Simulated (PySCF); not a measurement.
# Pb⁶⁴⁺, Bi⁶⁵⁺, Po⁶⁶⁺: ionisation energies with spin-orbit coupling

Each state of these ions is computed at each level; their differences give the ionisation energy. How far do the methods differ?

Method: two-component X2C-1e, generalised determinants. Code: PySCF 2.14.0.

## (1) Starting point

```
Elements                                  : lead (Z = 82), bismuth (Z = 83), polonium (Z = 84)
Basis                                     : one for each species, given in its step
Hamiltonian                               : two-component X2C-1e, Gaussian nucleus, no Breit or QED terms; spin-orbit coupling, run by run: off; screened by Boettger's factors
Core shells frozen in the correlated runs : 1s2 (for Pb⁶⁴⁺)
State 1                                   : Pb⁶⁴⁺: [Ar]
State 2                                   : Bi⁶⁵⁺: [Ar]
State 3                                   : Po⁶⁶⁺: [Ar]
Needed too, but not shown                 : Pb⁶⁵⁺ [Ne] 3s2 3p5 (2P), Bi⁶⁶⁺ [Ne] 3s2 3p5 (2P), Po⁶⁷⁺ [Ne] 3s2 3p5 (2P)
Methods                                   : GHF, GMP2
```

The outer shells:

Pb64+ [Ar]
```
[Ne] core
3s [↑↓]
3p [↑↓][↑↓][↑↓]
```

Bi65+ [Ar]
```
[Ne] core
3s [↑↓]
3p [↑↓][↑↓][↑↓]
```

Po66+ [Ar]
```
[Ne] core
3s [↑↓]
3p [↑↓][↑↓][↑↓]
```

A driver program built on PySCF's X2C-1e integrals ran all steps in one process from the settings above; there is no separate input file.

The integrals over 110 functions and the set-up took 0.7 s of CPU time.

## (2) Pb⁶⁴⁺

Basis: an uncontracted even-tempered set (17 s from 21 bohr⁻², ratio 2.4; 15 p from 28 bohr⁻², ratio 2.4; 4 d from 100 bohr⁻², ratio 2.6; 4 f from 150 bohr⁻², ratio 2.6).

**GHF (spin-free)**

Output:

```text
cycle= 1 E= -16309.6615423253  delta_E= -1.63e+04  |FDS-SDF|= 0.0392
cycle= 2 E= -16309.6616326477  delta_E= -9.03e-05  |FDS-SDF|= 0.00167
cycle= 3 E= -16309.6616327944  delta_E= -1.47e-07  |FDS-SDF|= 8.45e-06
cycle= 4 E= -16309.6616327944  delta_E= -1.09e-11  |FDS-SDF|= 2.48e-07
```

It used 6 s of CPU time after the integrals (shared host).

Occupied spinors (without spin-orbit coupling the j labels only name the start):

```csv
spinor shell,electrons,mean energy (eV),weight of the nominal j,rms radius (bohr)
1s1/2,2,-93611.4,1.000,0.0181
2s1/2,2,-20935.7,1.000,0.0723
2p3/2,4,-18697.6,0.851,0.0666
2p1/2,2,-18697.6,0.702,0.0666
3s1/2,2,-8205.1,1.000,0.175
3p3/2,4,-7532.7,0.840,0.175
3p1/2,2,-7532.7,0.681,0.175
```

M_J = 0, ⟨J²⟩ = 0.000, ⟨L²⟩ = 0.000, ⟨S²⟩ = 0.000.

**GMP2 (spin-free)**

The driver printed no log here.

It used 2.4 s of CPU time after the integrals (shared host).

With 16 electrons correlated and 50 very high virtual spinors dropped, the MP2 correlation energy is -0.71680 hartree. Largest pairs: 3p3/2-3p3/2 -0.0959, 3p1/2-3p3/2 -0.0897, 2p3/2-2p3/2 -0.0869, 2p1/2-2p3/2 -0.0867, 2p3/2-3p3/2 -0.0592.

**GHF (screened spin-orbit)**

Output:

```text
cycle= 1 E= -16346.2570948800  delta_E= -1.63e+04  |FDS-SDF|= 0.642
cycle= 2 E= -16346.2711580206  delta_E= -0.0141  |FDS-SDF|= 0.0113
cycle= 3 E= -16346.2711696637  delta_E= -1.16e-05  |FDS-SDF|= 0.000127
cycle= 4 E= -16346.2711696669  delta_E= -3.14e-09  |FDS-SDF|= 4.02e-06
```

CPU time 5.3 s on a shared host, the integrals not counted.

Occupied spinors:

```csv
spinor shell,electrons,mean energy (eV),weight of the nominal j,rms radius (bohr)
1s1/2,2,-93575.4,1.000,0.0181
2s1/2,2,-20925.1,1.000,0.0723
2p1/2,2,-20309.7,1.000,0.0610
2p3/2,4,-18078.7,1.000,0.0690
3s1/2,2,-8201.9,1.000,0.175
3p1/2,2,-7949.8,1.000,0.166
3p3/2,4,-7368.9,1.000,0.179
```

M_J = 0, ⟨J²⟩ = 0.000, ⟨L²⟩ = 0.089, ⟨S²⟩ = 0.089.

**GMP2 (screened spin-orbit)**

This step left no log, only its results.

It used 1.1 s of CPU time after the integrals (shared host).

With 16 electrons correlated and 50 very high virtual spinors dropped, the MP2 correlation energy is -0.71822 hartree. Largest pairs: 3p1/2-3p3/2 -0.0922, 3p3/2-3p3/2 -0.0905, 2p1/2-2p3/2 -0.0871, 2p3/2-2p3/2 -0.0854, 2p3/2-3p3/2 -0.0576.

## (3) Bi⁶⁵⁺

Basis: an even-tempered Gaussian basis (17 s from 22 bohr⁻², ratio 2.4; 15 p from 29 bohr⁻², ratio 2.4; 4 d from 100 bohr⁻², ratio 2.6; 4 f from 150 bohr⁻², ratio 2.6).

**GHF (spin-free)**

Output:

```text
cycle= 1 E= -16767.5134912189  delta_E= -1.68e+04  |FDS-SDF|= 0.0417
cycle= 2 E= -16767.5135907896  delta_E= -9.96e-05  |FDS-SDF|= 0.00177
cycle= 3 E= -16767.5135909485  delta_E= -1.59e-07  |FDS-SDF|= 8.72e-06
cycle= 4 E= -16767.5135909486  delta_E= -1.46e-11  |FDS-SDF|= 2.57e-07
```

CPU time 5.4 s on a shared host, the integrals not counted.

Occupied spinors (without spin-orbit coupling the j labels only name the start):

```csv
spinor shell,electrons,mean energy (eV),weight of the nominal j,rms radius (bohr)
1s1/2,2,-96282.0,1.000,0.0178
2s1/2,2,-21590.2,1.000,0.0711
2p3/2,4,-19239.8,0.887,0.0656
2p1/2,2,-19239.8,0.774,0.0656
3s1/2,2,-8465.8,1.000,0.172
3p1/2,2,-7761.9,0.656,0.173
3p3/2,4,-7761.9,0.828,0.173
```

M_J = 0, ⟨J²⟩ = 0.000, ⟨L²⟩ = 0.000, ⟨S²⟩ = 0.000.

**GMP2 (spin-free)**

The driver printed no log here.

CPU time 2 s on a shared host, the integrals not counted.

With 16 electrons correlated and 50 very high virtual spinors dropped, the MP2 correlation energy is -0.73414 hartree. Largest pairs: 3p3/2-3p3/2 -0.1020, 3p1/2-3p3/2 -0.0952, 2p3/2-2p3/2 -0.0874, 2p1/2-2p3/2 -0.0861, 2p3/2-3p3/2 -0.0596.

**GHF (screened spin-orbit)**

Output:

```text
cycle= 1 E= -16807.2325198552  delta_E= -1.68e+04  |FDS-SDF|= 0.673
cycle= 2 E= -16807.2475081459  delta_E= -0.015  |FDS-SDF|= 0.0117
cycle= 3 E= -16807.2475202542  delta_E= -1.21e-05  |FDS-SDF|= 0.000133
cycle= 4 E= -16807.2475202574  delta_E= -3.2e-09  |FDS-SDF|= 4.14e-06
```

It used 5.3 s of CPU time after the integrals (shared host).

Occupied spinors:

```csv
spinor shell,electrons,mean energy (eV),weight of the nominal j,rms radius (bohr)
1s1/2,2,-96243.3,1.000,0.0178
2s1/2,2,-21578.8,1.000,0.0711
2p1/2,2,-20950.7,1.000,0.0599
2p3/2,4,-18587.6,1.000,0.0680
3s1/2,2,-8462.4,1.000,0.172
3p1/2,2,-8205.3,1.000,0.163
3p3/2,4,-7588.8,1.000,0.177
```

M_J = 0, ⟨J²⟩ = 0.000, ⟨L²⟩ = 0.094, ⟨S²⟩ = 0.094.

**GMP2 (screened spin-orbit)**

No log was kept for this step.

CPU time 1.2 s on a shared host, the integrals not counted.

With 16 electrons correlated and 50 very high virtual spinors dropped, the MP2 correlation energy is -0.73533 hartree. Largest pairs: 3p1/2-3p3/2 -0.0974, 3p3/2-3p3/2 -0.0970, 2p1/2-2p3/2 -0.0873, 2p3/2-2p3/2 -0.0855, 2p3/2-3p3/2 -0.0580.

## (4) Po⁶⁶⁺: the ladder of methods

Basis: an even-tempered Gaussian basis (17 s from 23 bohr⁻², ratio 2.4; 15 p from 29 bohr⁻², ratio 2.4; 4 d from 110 bohr⁻², ratio 2.6; 4 f from 160 bohr⁻², ratio 2.6).

**GHF (spin-free)**

Output:

```text
cycle= 1 E= -17233.5909915030  delta_E= -1.72e+04  |FDS-SDF|= 0.0445
cycle= 2 E= -17233.5911012439  delta_E= -0.00011  |FDS-SDF|= 0.00187
cycle= 3 E= -17233.5911014161  delta_E= -1.72e-07  |FDS-SDF|= 8.97e-06
cycle= 4 E= -17233.5911014162  delta_E= -1.82e-11  |FDS-SDF|= 2.68e-07
```

CPU time 4.6 s on a shared host, the integrals not counted.

Occupied spinors (without spin-orbit coupling the j labels only name the start):

```csv
spinor shell,electrons,mean energy (eV),weight of the nominal j,rms radius (bohr)
1s1/2,2,-99004.3,1.000,0.0175
2s1/2,2,-22259.0,1.000,0.0699
2p1/2,2,-19790.8,0.657,0.0647
2p3/2,4,-19790.8,0.829,0.0647
3s1/2,2,-8732.0,1.000,0.170
3p1/2,2,-7994.9,0.761,0.170
3p3/2,4,-7994.9,0.880,0.170
```

M_J = 0, ⟨J²⟩ = 0.000, ⟨L²⟩ = 0.000, ⟨S²⟩ = 0.000.

**GMP2 (spin-free)**

No log was kept for this step.

CPU time 1.8 s on a shared host, the integrals not counted.

With 16 electrons correlated and 50 very high virtual spinors dropped, the MP2 correlation energy is -0.70438 hartree. Largest pairs: 3p3/2-3p3/2 -0.0888, 2p3/2-2p3/2 -0.0876, 2p1/2-2p3/2 -0.0866, 3p1/2-3p3/2 -0.0844, 2p3/2-3p3/2 -0.0593.

**GHF (screened spin-orbit)**

Output:

```text
cycle= 1 E= -17276.6726348787  delta_E= -1.73e+04  |FDS-SDF|= 0.706
cycle= 2 E= -17276.6886280280  delta_E= -0.016  |FDS-SDF|= 0.0122
cycle= 3 E= -17276.6886406917  delta_E= -1.27e-05  |FDS-SDF|= 0.000141
cycle= 4 E= -17276.6886406950  delta_E= -3.32e-09  |FDS-SDF|= 4.32e-06
```

CPU time 4.6 s on a shared host, the integrals not counted.

Occupied spinors:

```csv
spinor shell,electrons,mean energy (eV),weight of the nominal j,rms radius (bohr)
1s1/2,2,-98962.7,1.000,0.0175
2s1/2,2,-22246.7,1.000,0.0699
2p1/2,2,-21605.7,1.000,0.0589
2p3/2,4,-19104.0,1.000,0.0671
3s1/2,2,-8728.3,1.000,0.170
3p1/2,2,-8466.1,1.000,0.160
3p3/2,4,-7812.2,1.000,0.174
```

M_J = 0, ⟨J²⟩ = 0.000, ⟨L²⟩ = 0.099, ⟨S²⟩ = 0.099.

**GMP2 (screened spin-orbit)**

The driver printed no log here.

CPU time 1.1 s on a shared host, the integrals not counted.

With 16 electrons correlated and 50 very high virtual spinors dropped, the MP2 correlation energy is -0.70641 hartree. Largest pairs: 2p1/2-2p3/2 -0.0875, 3p1/2-3p3/2 -0.0865, 2p3/2-2p3/2 -0.0857, 3p3/2-3p3/2 -0.0830, 2p3/2-3p3/2 -0.0576.

## (5) Differences of total energies

Ionisation energy: Pb⁶⁴⁺ [Ar] → Pb⁶⁵⁺ [Ne] 3s2 3p5 [3p1/2^2 3p3/2^3, M_J = 3/2].

```csv
method,value (eV),less the reference (eV)
GHF (spin-free),7531.4,+169.4
GMP2 (spin-free),7532.5,+170.5
GHF (screened spin-orbit),7367.7,+5.7
GMP2 (screened spin-orbit),7368.8,+6.8
```

Reference: 7362 ± 24 eV (theoretical estimate listed by NIST; NIST Atomic Spectra Database, ionization energies). For this ion Breit and QED terms and the two-electron picture change, all absent here, are large against electron correlation. The spin-free rows have the spin-orbit operator switched off.

Ionisation energy: Bi⁶⁵⁺ [Ar] → Bi⁶⁶⁺ [Ne] 3s2 3p5 [3p1/2^2 3p3/2^3, M_J = 3/2].

```csv
method,value (eV),less the reference (eV)
GHF (spin-free),7760.6,+180.6
GMP2 (spin-free),7761.8,+181.8
GHF (screened spin-orbit),7587.7,+7.7
GMP2 (screened spin-orbit),7588.8,+8.8
```

Reference: 7580 ± 30 eV (theoretical estimate listed by NIST; NIST Atomic Spectra Database, ionization energies). For this ion Breit and QED terms and the two-electron picture change, all absent here, are large against electron correlation. The spin-free rows have the spin-orbit operator switched off.

Ionisation energy: Po⁶⁶⁺ [Ar] → Po⁶⁷⁺ [Ne] 3s2 3p5 [3p1/2^2 3p3/2^3, M_J = 3/2].

```csv
method,value (eV),less the reference (eV)
GHF (spin-free),7993.6,+183.6
GMP2 (spin-free),7994.6,+184.6
GHF (screened spin-orbit),7811.0,+1.0
GMP2 (screened spin-orbit),7812.0,+2.0
```

Reference: 7810 ± 40 eV (theoretical estimate listed by NIST; NIST Atomic Spectra Database, ionization energies). For this ion Breit and QED terms and the two-electron picture change, all absent here, are large against electron correlation. The spin-free rows have the spin-orbit operator switched off.

The differences also use runs on Pb⁶⁵⁺ [Ne] 3s2 3p5 (2P), Bi⁶⁶⁺ [Ne] 3s2 3p5 (2P), Po⁶⁷⁺ [Ne] 3s2 3p5 (2P), which are not shown here.

## (6) Outcome

| quantity | value |
| --- | --- |
| ionisation energy, Pb⁶⁴⁺ | GHF (spin-free) 7531.4, GMP2 (screened spin-orbit) 7368.8 eV; reference 7362 ± 24 |
| ionisation energy, Bi⁶⁵⁺ | GHF (spin-free) 7760.6, GMP2 (screened spin-orbit) 7588.8 eV; reference 7580 ± 30 |
| ionisation energy, Po⁶⁶⁺ | GHF (spin-free) 7993.6, GMP2 (screened spin-orbit) 7812.0 eV; reference 7810 ± 40 |

**Reading.** For the first difference the methods span 164.79 eV, from GHF (screened spin-orbit) (7367.7) to GMP2 (spin-free) (7532.5). The reference is uncertain or not like for like (spin-orbit coupling or other relativistic terms), so no ranking of close methods is drawn. Spin-orbit coupling moves the first difference by -163.717 eV at GMP2. The basis is finite, and no extrapolation was made.
